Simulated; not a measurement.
# ThS (Fm-3m): frozen displacement of one atom in Python

Wanted for ThS (Fm-3m): a frozen displacement of one atom.

Program: the Python package of the program. Level of theory: DFT PBEsol, plane waves, PAW. These are calculated values, not measurements.

### 1 The structure

Symmetry: Fm-3m, No. 225, cubic system. Conventional cell: a = 5.682 Å, b = 5.682 Å, c = 5.682 Å, α = 90.00°, β = 90.00°, γ = 90.00°. Th (site symmetry m-3m) is surrounded by 6 S at 2.84 Å. S (site symmetry m-3m) has 6 Th at 2.84 Å as nearest neighbours.

The script holds or builds the structure itself.

### 2 The script

File push_ths.py:

```python
"""Energy and force of ThS as one atom is pushed off its site."""

import dft as az
import numpy as np

FUNCTIONAL = "pbesol"
K_SPACING = 0.29
FILLING = "fermi_dirac"

vectors = np.array([
    [0.0, 2.841, 2.841],
    [2.841, 0.0, 2.841],
    [2.841, 2.841, 0.0],
])
xtal = (
    az.Lattice.of(vectors)
    .atom("Th", (0.0, 0.0, 0.0))
    .atom("S", (0.5, 0.5, 0.5))
)

inverse = np.linalg.inv(np.array(xtal.lattice.vectors))
home = np.array(xtal.sites[0].position)
values = np.linspace(-0.02, 0.02, 5)
energies, pulls = [], []
for shift in values:
    moved = xtal.move(0, to=home + shift * inverse[1])
    job = (
        moved.calculation()
        .functional(FUNCTIONAL)
        .pseudopotentials("paw")
        .kpoints(spacing=K_SPACING)
        .occupations(FILLING, width=100 * az.meV)
        .forces()
    )
    rep = job.run(threads=1).report
    energies.append(rep["free_energy_ev"])
    pulls.append(rep["forces_ev_ang"][0][1])

# the force is minus the slope of the free energy
print("shift (A)   dE (eV)   force along y (eV/A)")
for shift, e, f in zip(values, energies, pulls):
    print(f"{shift:8.3f} {e - energies[2]:10.5f} {f:12.4f}")
print(f"stiffness from energies {2 * np.polyfit(values, energies, 2)[0]:.3f}, from forces {-np.polyfit(values, pulls, 1)[0]:.3f} eV/A^2")
```

### 3 Running it

Launch:

```sh
> python push_ths.py
```

The log of the run:

```text
DeckWarning: basis.ecutwfc = 420 eV, auto-derived from the records' recommended cutoffs: set by Th (normal level)
shift (A)   dE (eV)   force along y (eV/A)
  -0.020    0.00169       0.1695
  -0.010    0.00042       0.0847
   0.000    0.00000       0.0000
   0.010    0.00042      -0.0847
   0.020    0.00169      -0.1695
stiffness from energies 8.468, from forces 8.472 eV/A^2
```

(Warnings from the package without file and line.)

Wall time 11 s (1 thread of Arm Neoverse V2, shared host); peak memory 0.41 GiB.

### 4 Run by run

One row for each of the 5 runs:

```csv
run,shift of atom 1 from run 1 (Å),energy from run 3 (meV/atom),SCF cycles,CPU time (s)
1,0.000,0.85,6,2.4
2,0.010,0.21,6,2.2
3,0.020,0.00,6,0.73
4,0.030,0.21,6,2.3
5,0.040,0.85,6,2.3
```

Energies are free energies F = E - TS of the smeared occupations. 

### 5 Results

| quantity | value |
| --- | --- |
| runs compared | 5 |
| range of energy | 0.85 meV/atom |
| lowest point, shift of atom 1 from run 1 (Å) | 0.020 |

What this shows: The curvature of the energy gives 8.468 eV/Å² and the slope of the force 8.472 eV/Å², so the site is stable against this shift. The mesh is modest for a metal, so energies can be off by several to tens of meV an atom and pressures by half a GPa or more; differences at equal mesh fare better. In a metal a curvature from energy changes of a few meV or less hangs on mesh and smearing, in size and even in sign. Spin-orbit coupling, which matters for elements this heavy, is left out. All periodic images of the atom move with it, so the curvature is the stiffness of a sublattice shift (a zone-centre mode), not of one atom in the crystal; the other atoms are held.
